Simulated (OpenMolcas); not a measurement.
# Ru³⁺ among point charges: CASSCF and CASPT2 levels and susceptibility

How does a field of 6 point charges split the states of Ru³⁺, and what χT follows?

Program: OpenMolcas 26.06. Level of theory: state-averaged CASSCF and CASPT2, spin-orbit coupling by RASSI with atomic mean-field integrals. These are calculated values, not measurements, unless marked.

### Step 1. Starting point

| Quantity | Value |
| --- | --- |
| Species | Ru³⁺ (ruthenium, Z = 44, 41 electrons) |
| Basis | ANO-RCC-VDZP [6s5p3d1f], 43 functions |
| Scalar Hamiltonian | DKH2, point nucleus |
| Inactive shells | 1s 2s 2p 3s 3p 3d 4s 4p |
| Active space | 5 electrons in 5 orbitals (4d) |
| Some configurations of this space | 4d5 |
| Orbitals | optimised for each spin and parity, averaged over all roots |

Outer shells as boxes (Hund's rule):

4d5
```
4d [↑ ][↑ ][↑ ][↑ ][↑ ]
```

The ion sits among 6 point charges of -0.98 e arranged as an octahedron (Oh), 1.79 Å from the ion.

The work runs as a chain of OpenMolcas steps in one folder; each step below is one input file. Labels, J, g values, rates, χT and fits are worked out afterwards by a script from the matrices that RASSI stores. The input lists half of the charges; inversion (Group=XYZ) makes the rest.

### Step 2. One- and two-electron integrals

The input, a.inp:

```
&GATEWAY
Coord
1

Ru 0.0 0.0 0.0
Basis=ANO-RCC-VDZP
Group=XYZ
NoMove
AngMom=0.0 0.0 0.0
AMFI
XField
3 Angstrom 0
1.790000 0.000000 0.000000 -0.980000
0.000000 1.790000 0.000000 -0.980000
0.000000 0.000000 1.790000 -0.980000
&SEWARD
```

Started as:

```bash
OMP_NUM_THREADS=1 MOLCAS_MEM=1689 MOLCAS_PROJECT=a pymolcas a.inp > a.log
```

The program printed:

```text
Basis set label: RU.ANO-RCC...6S5P3D1F.

      Electronic valence basis set:
      ------------------
      Associated Effective Charge  44.000000 au
      Associated Actual Charge     44.000000 au
      Nuclear Model: Point charge

      Shell  nPrim  nBasis  Cartesian Spherical Contaminant
         s      21       6        X
         p      18       5        X
         d      13       3                 X
         f       6       1                 X
                  Relativistic Douglas-Kroll-Hess integrals:
                    - DKH order of Hamiltonian: 2
                    - DKH order of Properties : 0
                  Atomic mean-field integrals
```

### Step 3. CASSCF: sextets of even parity, 1 root

The input, a.inp:

```
&RASSCF
FileOrb=start.orb
Symmetry=1
Spin=6
nActEl=5 0 0
Inactive=9 9
Ras2=5 0
CIRoot=1 1 1
SDav=1
CIMx=300
Iter=120 100
PrWF=0.3
OrbListing=Nothing
MaxOrb=0
>>> COPY $Project.JobIph JOB001
```

Started as:

```bash
OMP_NUM_THREADS=1 MOLCAS_MEM=1689 MOLCAS_PROJECT=a pymolcas a.inp > a.log
```

start.orb holds the contracted functions of the basis, ordered by shell, or the orbitals of the step before.

The program printed (excerpt; [...] marks lines left out):

```text
[...]
      Number of active orbitals                  5
[...]
      Spin quantum number                      2.5
[...]
      Active orbitals                            5   0
[...]
      Number of CSFs                             1
      Number of root(s) required                 1
[...]
      Convergence after  8 iterations
[...]
      Natural orbitals and occupation numbers for root  1
      sym 1:   1.000000   1.000000   1.000000   1.000000   1.000000
::    RASSCF root number  1 Total energy:  -4530.80589938
```

### Step 4. CASSCF: quartets of even parity, 24 roots

The input, a.inp:

```
&RASSCF
FileOrb=start.orb
Symmetry=1
Spin=4
nActEl=5 0 0
Inactive=9 9
Ras2=5 0
CIRoot=24 24 1
SDav=24
CIMx=300
Iter=120 100
PrWF=0.3
OrbListing=Nothing
MaxOrb=0
>>> COPY $Project.JobIph JOB002
```

The program printed (excerpt; [...] marks lines left out):

```text
[...]
      Number of active orbitals                  5
[...]
      Spin quantum number                      1.5
[...]
      Active orbitals                            5   0
[...]
      Number of CSFs                            24
      Number of root(s) required                24
[...]
      Convergence after  7 iterations
[...]
      Natural orbitals and occupation numbers for root  1
      sym 1:   1.023019   1.902878   0.096001   1.010486   0.967616
      Natural orbitals and occupation numbers for root  2
      sym 1:   1.013781   1.712731   0.274858   1.214063   0.784566
      Natural orbitals and occupation numbers for root  3
      sym 1:   1.709911   1.012226   0.278779   0.780628   1.218456
::    RASSCF root number  1 Total energy:  -4530.70994552
::    RASSCF root number  2 Total energy:  -4530.70994552
::    RASSCF root number  3 Total energy:  -4530.70994552
[...]
::    RASSCF root number 21 Total energy:  -4530.59680376
::    RASSCF root number 22 Total energy:  -4530.58203959
::    RASSCF root number 23 Total energy:  -4530.58203959
::    RASSCF root number 24 Total energy:  -4530.58203959
```

### Step 5. Reference wave functions, doublets of even parity, 75 roots

The input, a.inp:

```
&RASSCF
FileOrb=start.orb
Symmetry=1
Spin=2
nActEl=5 0 0
Inactive=9 9
Ras2=5 0
CIRoot=75 75 1
SDav=75
CIMx=300
Iter=120 100
PrWF=0.3
OrbListing=Nothing
MaxOrb=0
>>> COPY $Project.JobIph JOB003
```

The program printed (excerpt; [...] marks lines left out):

```text
[...]
      Number of active orbitals                  5
[...]
      Spin quantum number                      0.5
[...]
      Active orbitals                            5   0
[...]
      Number of CSFs                            75
      Number of root(s) required                75
[...]
      Convergence after  7 iterations
[...]
      Natural orbitals and occupation numbers for root  1
      sym 1:   1.857995   1.857814   0.050875   1.075426   0.157891
      Natural orbitals and occupation numbers for root  2
      sym 1:   1.067071   1.863419   0.150722   1.866289   0.052500
      Natural orbitals and occupation numbers for root  3
      sym 1:   1.863389   1.866336   0.150707   1.067061   0.052506
::    RASSCF root number  1 Total energy:  -4530.67674766
::    RASSCF root number  2 Total energy:  -4530.67674766
::    RASSCF root number  3 Total energy:  -4530.67674766
[...]
::    RASSCF root number 27 Total energy:  -4530.59220551
::    RASSCF root number 28 Total energy:  -4530.59220551
::    RASSCF root number 29 Total energy:  -4530.59139628
::    RASSCF root number 30 Total energy:  -4530.59139628
```

### Step 6. RASSI: spin-orbit coupling between the states

The input, a.inp:

```
&RASSI
NrOfJobIphs=3 1 24 75
1
1 2 3 4 5 6 7 8 9 10 11 12 13 14 15 16 17 18 19 20 21 22 23 24
1 2 3 4 5 6 7 8 9 10 11 12 13 14 15 16 17 18 19 20 21 22 23 24 25 26 27
28 29 30 31 32 33 34 35 36 37 38 39 40 41 42 43 44 45 46 47 48 49 50 51
52 53 54 55 56 57 58 59 60 61 62 63 64 65 66 67 68 69 70 71 72 73 74 75
IphNames
JOB001
JOB002
JOB003
EJob
SpinOrbit
DIPRint=1.0
SOCoupling=1000.0
Subsets=2
Property=9
'ANGMOM' 1 'ANGMOM' 2 'ANGMOM' 3 'MLTPL  1' 1 'MLTPL  1' 2 'MLTPL  1' 3
'AMFI' 1 'AMFI' 2 'AMFI' 3
SOProperty=3
'ANGMOM' 1 'ANGMOM' 2 'ANGMOM' 3
```

The program printed:

```text
SPIN-FREE ENERGIES:
  (Shifted by EMIN (a.u.) =      -4530.8058993757)

 SF State       Relative EMIN(au)   Rel lowest level(eV)    D:o, cm**(-1)      L_eff

     1             0.0000000000        0.0000000000              0.0000         0.0
     2             0.0959538557        2.6110374298          21059.4371         3.2
     3             0.0959538557        2.6110374298          21059.4371         3.2
     4             0.0959538557        2.6110374298          21059.4371         3.2
     5             0.1137767458        3.0960229745          24971.1093         3.8
     6             0.1137767458        3.0960229745          24971.1093         3.8
     7             0.1137767458        3.0960229745          24971.1093         3.8
     8             0.1229193700        3.3448064538          26977.6834         4.0
     9             0.1229193700        3.3448064538          26977.6834         4.0
    10             0.1234890464        3.3603081395          27102.7129         4.0
    26             0.1291517205        3.5143973497          28345.5262         4.8
    27             0.1291517205        3.5143973497          28345.5262         4.8
    28             0.1291517205        3.5143973497          28345.5262         4.8
    11             0.1414074825        3.8478936233          31035.3551         2.4
    12             0.1414074825        3.8478936233          31035.3551         2.4
    13             0.1414074825        3.8478936233          31035.3551         2.4
    29             0.1515789207        4.1246725569          33267.7277         5.1
    14             0.1523826286        4.1465425628          33444.1212         2.0
    15             0.1523826286        4.1465425628          33444.1212         2.0
    30             0.1540721771        4.1925175218          33814.9343         5.6
    31             0.1540721771        4.1925175218          33814.9343         5.6
    32             0.1540721771        4.1925175218          33814.9343         5.6
    33             0.1583166818        4.3080163769          34746.4954         5.3
    34             0.1583166818        4.3080163769          34746.4954         5.3
    35             0.1583166818        4.3080163769          34746.4954         5.3
    36             0.1648189949        4.4849533319          36173.5882         5.4
    37             0.1648189949        4.4849533319          36173.5882         5.4
    16             0.1662647000        4.5242929712          36490.8837         2.4
    17             0.1662647000        4.5242929712          36490.8837         2.4
    18             0.1662647000        4.5242929712          36490.8837         2.4
    38             0.1760544724        4.7906862493          38639.4904         6.0
    39             0.1855538112        5.0491764262          40724.3543         4.7
    40             0.1855538112        5.0491764262          40724.3543         4.7
    41             0.1855538112        5.0491764262          40724.3543         4.7
    42             0.1856742321        5.0524532447          40750.7836         4.0
    43             0.1856742321        5.0524532447          40750.7836         4.0
    44             0.1887495050        5.1361356839          41425.7280         3.8
    45             0.1887495050        5.1361356839          41425.7280         3.8
    46             0.1887495050        5.1361356839          41425.7280         3.8
    47             0.2033794014        5.5342354465          44636.6192         3.6
Eigenvalues of complex Hamiltonian:
   -----------------------------------
  (Shifted by EMIN (a.u.) =      -4530.8058993757)

 SO State       Relative EMIN(au)   Rel lowest level(eV)    D:o, cm**(-1)     J-value

     1            -0.0011489862        0.0000000000              0.0000         2.0
     2            -0.0011489862        0.0000000000              0.0000         2.0
     3            -0.0011472711        0.0000466722              0.3764         1.8
     4            -0.0011472711        0.0000466722              0.3764         2.1
     5            -0.0011472711        0.0000466722              0.3764         2.3
     6            -0.0011472711        0.0000466722              0.3764         1.6
     7             0.0920512676        2.5361081044          20455.0913         3.1
     8             0.0920512676        2.5361081044          20455.0913         3.1
     9             0.0939123516        2.5867507806          20863.5521         3.2
    10             0.0939123516        2.5867507806          20863.5521         3.1
    11             0.0939123516        2.5867507806          20863.5521         3.1
    12             0.0939123516        2.5867507806          20863.5521         3.1
    13             0.0948944680        2.6134755296          21079.1017         2.8
    14             0.0948944680        2.6134755296          21079.1017         2.9
    15             0.0948944680        2.6134755296          21079.1017         2.8
    16             0.0948944680        2.6134755296          21079.1017         2.9
    17             0.0961183635        2.6467794222          21347.7157         2.6
    18             0.0961183635        2.6467794222          21347.7157         2.6
    19             0.1097363141        3.0173427360          24336.5104         2.4
    20             0.1097363141        3.0173427360          24336.5104         2.4
    21             0.1112116088        3.0574875514          24660.3002         3.0
    22             0.1112116088        3.0574875514          24660.3002         3.1
    23             0.1112116088        3.0574875514          24660.3002         3.0
    24             0.1112116088        3.0574875514          24660.3002         3.0
    25             0.1136907312        3.1249479061          25204.4046         4.0
    26             0.1136907312        3.1249479061          25204.4046         4.0
    27             0.1139672854        3.1324733318          25265.1013         4.3
    28             0.1139672854        3.1324733318          25265.1013         4.3
    29             0.1139672854        3.1324733318          25265.1013         3.3
    30             0.1139672854        3.1324733318          25265.1013         3.3
    31             0.1211774641        3.3286722883          26847.5526         3.4
    32             0.1211774641        3.3286722882          26847.5526         3.5
    33             0.1211774641        3.3286722882          26847.5526         3.5
    34             0.1211774641        3.3286722883          26847.5526         3.4
    35             0.1213156376        3.3324321816          26877.8782         3.6
    36             0.1213156376        3.3324321816          26877.8782         3.6
    37             0.1220823919        3.3532966277          27046.1613         3.3
    38             0.1220823919        3.3532966277          27046.1613         3.3
    39             0.1224038172        3.3620430550          27116.7060         4.0
    40             0.1224038172        3.3620430550          27116.7060         2.9
    41             0.1224038172        3.3620430550          27116.7060         2.9
Weights of the five most important spin-orbit-free states for each spin-orbit state.

 SO State  Total energy (au)           Spin-free states, spin, and weights
 -------------------------------------------------------------------------------------------------------
    1        -0.001149       1 2.5  0.9907    2 1.5  0.0019    3 1.5  0.0019    4 1.5  0.0019   17 1.5  0.0011
    2        -0.001149       1 2.5  0.9907    4 1.5  0.0019    3 1.5  0.0019    2 1.5  0.0019   18 1.5  0.0011
    3        -0.001147       1 2.5  0.9907    3 1.5  0.0020    4 1.5  0.0018    2 1.5  0.0017   16 1.5  0.0013
    4        -0.001147       1 2.5  0.9907    2 1.5  0.0022    4 1.5  0.0019    3 1.5  0.0014   17 1.5  0.0014
    5        -0.001147       1 2.5  0.9907    4 1.5  0.0021    2 1.5  0.0018    3 1.5  0.0017   18 1.5  0.0013
    6        -0.001147       1 2.5  0.9907    3 1.5  0.0024    2 1.5  0.0017    4 1.5  0.0016   16 1.5  0.0015
    7         0.092051       3 1.5  0.2979    4 1.5  0.2979    2 1.5  0.2979   28 0.5  0.0249   27 0.5  0.0249
    8         0.092051       4 1.5  0.2979    3 1.5  0.2979    2 1.5  0.2979   28 0.5  0.0249   26 0.5  0.0249
    9         0.093912       4 1.5  0.3779    2 1.5  0.2942    3 1.5  0.2845   28 0.5  0.0095   27 0.5  0.0067
   10         0.093912       3 1.5  0.3821    4 1.5  0.3500    2 1.5  0.2245   27 0.5  0.0093    1 2.5  0.0055
   11         0.093912       2 1.5  0.3357    4 1.5  0.3134    3 1.5  0.3076   26 0.5  0.0083    1 2.5  0.0055
   12         0.093912       2 1.5  0.4211    3 1.5  0.3013    4 1.5  0.2343   26 0.5  0.0099    1 2.5  0.0055
```

These steps took 40 s in all on 1 thread of Intel Xeon Platinum 8488C (Sapphire Rapids), shared host.

Spin-free states, with their symmetry labels:

```csv
state,degeneracy,E (cm-1),free-ion L (%)
6A1,1,0,S (100)
4T1,3,21059,G (65)
4T2,3,24971,G (84)
4E,2,26978,G (100)
4A1,1,27103,G (100)
2T2,3,28346,I (42)
4T2,3,31035,D (81)
2A2,1,33268,I (66)
4E,2,33444,D (100)
2T1,3,33815,I (71)
2T2,3,34746,I (66)
2E,2,36174,I (68)
4T1,3,36491,P (63)
2A1,1,38639,I (99)
2T2,3,40724,I (55)
2E,2,40751,D (54)
2T1,3,41426,F (48)
2T2,3,44637,G (48)
4T1,3,45470,F (90)
4A2,1,45891,F (100)
2A1,1,46745,G (97)
2T1,3,46900,H (72)
2E,2,47078,G (74)
2A2,1,47789,F (72)
```

With spin-orbit coupling:

```
E (cm-1)  Degeneracy  Label  2S+1               g
     0.0           2     Γ7     6  3.33 3.33 3.33
     0.4           4     Γ8     6                
   20455           2     Γ7     4  2.37 2.37 2.37
   20864           4     Γ8     4                
   21079           4     Γ8     4                
   21348           2     Γ6     4  2.85 2.85 2.85
   24337           2     Γ7     4  1.83 1.83 1.83
   24660           4     Γ8     4                
   25204           2     Γ6     4  3.93 3.93 3.93
   25265           4     Γ8     4                
   26848           4     Γ8     4                
   26878           2     Γ7     4  2.18 2.18 2.18
   27046           2     Γ6     4  1.33 1.33 1.33
   27117           4     Γ8     4                
   27732           2     Γ7     2  2.60 2.60 2.60
   29151           4     Γ8     2                
   30305           4     Γ8     4                
   30499           2     Γ6     4  2.26 2.26 2.26
   31426           4     Γ8     4                
   31577           2     Γ7     4  3.57 3.57 3.57
   33063           2     Γ7     4  1.95 1.95 1.95
   33112           4     Γ8     4                
   33436           2     Γ6     4  1.23 1.23 1.23
   33657           4     Γ8     2
```

The table of states holds 24 of 43 computed; the rest, higher up, is left out. Principal g values are given for doublets only; a zero marks a field direction without first-order Zeeman splitting.

Powder χT (cm³ K/mol): 4.36 at 2 K, 4.37 at 5 K, 4.37 at 10 K, 4.37 at 20 K, 4.37 at 50 K, 4.37 at 100 K, 4.37 at 150 K, 4.37 at 200 K, 4.37 at 250 K, 4.37 at 300 K.

A ligand-field fit to the states below 45000 cm-1 gives 10Dq = 8312 cm-1, B = 892 cm-1 and C = 3579 cm-1 (C/B = 4.01), with a deviation of 140 cm-1.

(Continued in part 2 of 2.)
